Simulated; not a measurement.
# YGe2: one candidate structure, part 3 of 3

Where does YGe2 go from the start given, structure listed in a database for this formula (I4_1/amd, No. 141)?

DFT r2SCAN, scalar-relativistic, plane waves, PAW.

**4. Variant: hubbard.sites [{species: Y, l: d, u_eff: 3.0}], hubbard.double_counting amf**

input.yaml reads:

```yaml
crystal:
  lattice:
    - [-1.984887457, 1.984887457, 8.2426534342]
    - [1.984887457, -1.984887457, 8.2426534342]
    - [1.984887457, 1.984887457, -8.2426534342]
  atoms:
    - { symbol: "Y", position: [0.5, 0.5, 0.0] }
    - { symbol: "Y", position: [0.25, 0.75, 0.5] }
    - { symbol: Ge, position: [0.8283358003, 0.3283358003, 0.5] }
    - { symbol: Ge, position: [0.0783358003, 0.0783358003, 0.0] }
    - { symbol: Ge, position: [0.6716641997, 0.1716641997, 0.5] }
    - { symbol: Ge, position: [0.9216641997, 0.9216641997, 0.0] }
basis:
  ecutwfc: 500
kpoints:
  mp_grid: { grid: [14, 14, 14] }
hamiltonian:
  xc: r2scan
  hubbard: { sites: [{ species: "Y", l: d, u_eff: 3.0 }], double_counting: amf }
scf:
  occupations: { method: gaussian, width: 0.1 }
output:
  forces: true
  eigenvalues: true
  stress: true
```

Run with:

```console
$ dft run input.yaml --threads 4 --pin off --max-ram 10240MiB --backend cpu --events-out ev --progress --plain --runs-dir out
```

What it wrote, cut to the lines that bear on the results:

```text
Warning: RAYON_NUM_THREADS=4 ignored (pool sized by the plan → 4); use --threads N
[...]
Y: projections on atomic orbitals take those of the free atom [Ar 3d10] 4s2 4p6 4d1 5s2, of charge +0.00 (hamiltonian.pseudopotentials.projection_atoms); the dataset's partial waves leave at most 3.7e-6 of an orbital's norm unspanned inside its sphere
[...]
  atom   3  Ge    -0.00000000     0.00000000    -0.02010359
  atom   4  Ge     0.00000000    -0.00000000    -0.02010359
  atom   5  Ge    -0.00000000     0.00000000     0.02010359
  atom   6  Ge     0.00000000     0.00000000     0.02010359
[...]
--- Stress (GPa, compression-positive) ---
       -0.154657       0.000000       0.000000
        0.000000      -0.154657      -0.000000
        0.000000      -0.000000       0.257432
  P = ⅓ Tr σ = -0.0173 GPa (-0.173 kbar)
--- Band table (eV; the first three rows and the last of 244) ---
[...]
Occupation matrices written to <dir>
```

Wall time 61 s (4 threads of Arm Neoverse V1, shared host); peak memory 2.9 GiB.

| run | ending | energy change | pressure (GPa) | gap (eV) | force (eV/Å) | cycles | time |
| --- | --- | --- | --- | --- | --- | --- | --- |
| step 3 | converged | 0 | 0.0 | 0.00 | 0.00 | - | 4 min |
| variant | converged | -6.0 meV/atom (U changed: no physical gain or loss) | 0.0 | 0.00 | 0.02 | 9 | 61 s |

Changing the Hubbard U moves the energy by -6.0 meV/atom. The U term adds an energy of its own, so the shift says nothing about which run is better.

**5. Results**

This closing draws on all 3 parts. Changes of volume or cell count from the first structure of part 1.

```
           quantity                                                                       value
cell (conventional)  a = 3.970 Å, b = 3.970 Å, c = 16.485 Å, α = 90.00°, β = 90.00°, γ = 90.00°
        space group                                                          I4_1/amd (No. 141)
             volume                                                               21.65 Å³/atom
    gap on the mesh                                                                none (metal)
```

The space group stayed I4_1/amd, and from the first guess the volume went from 22.15 to 21.65 Å³/atom.
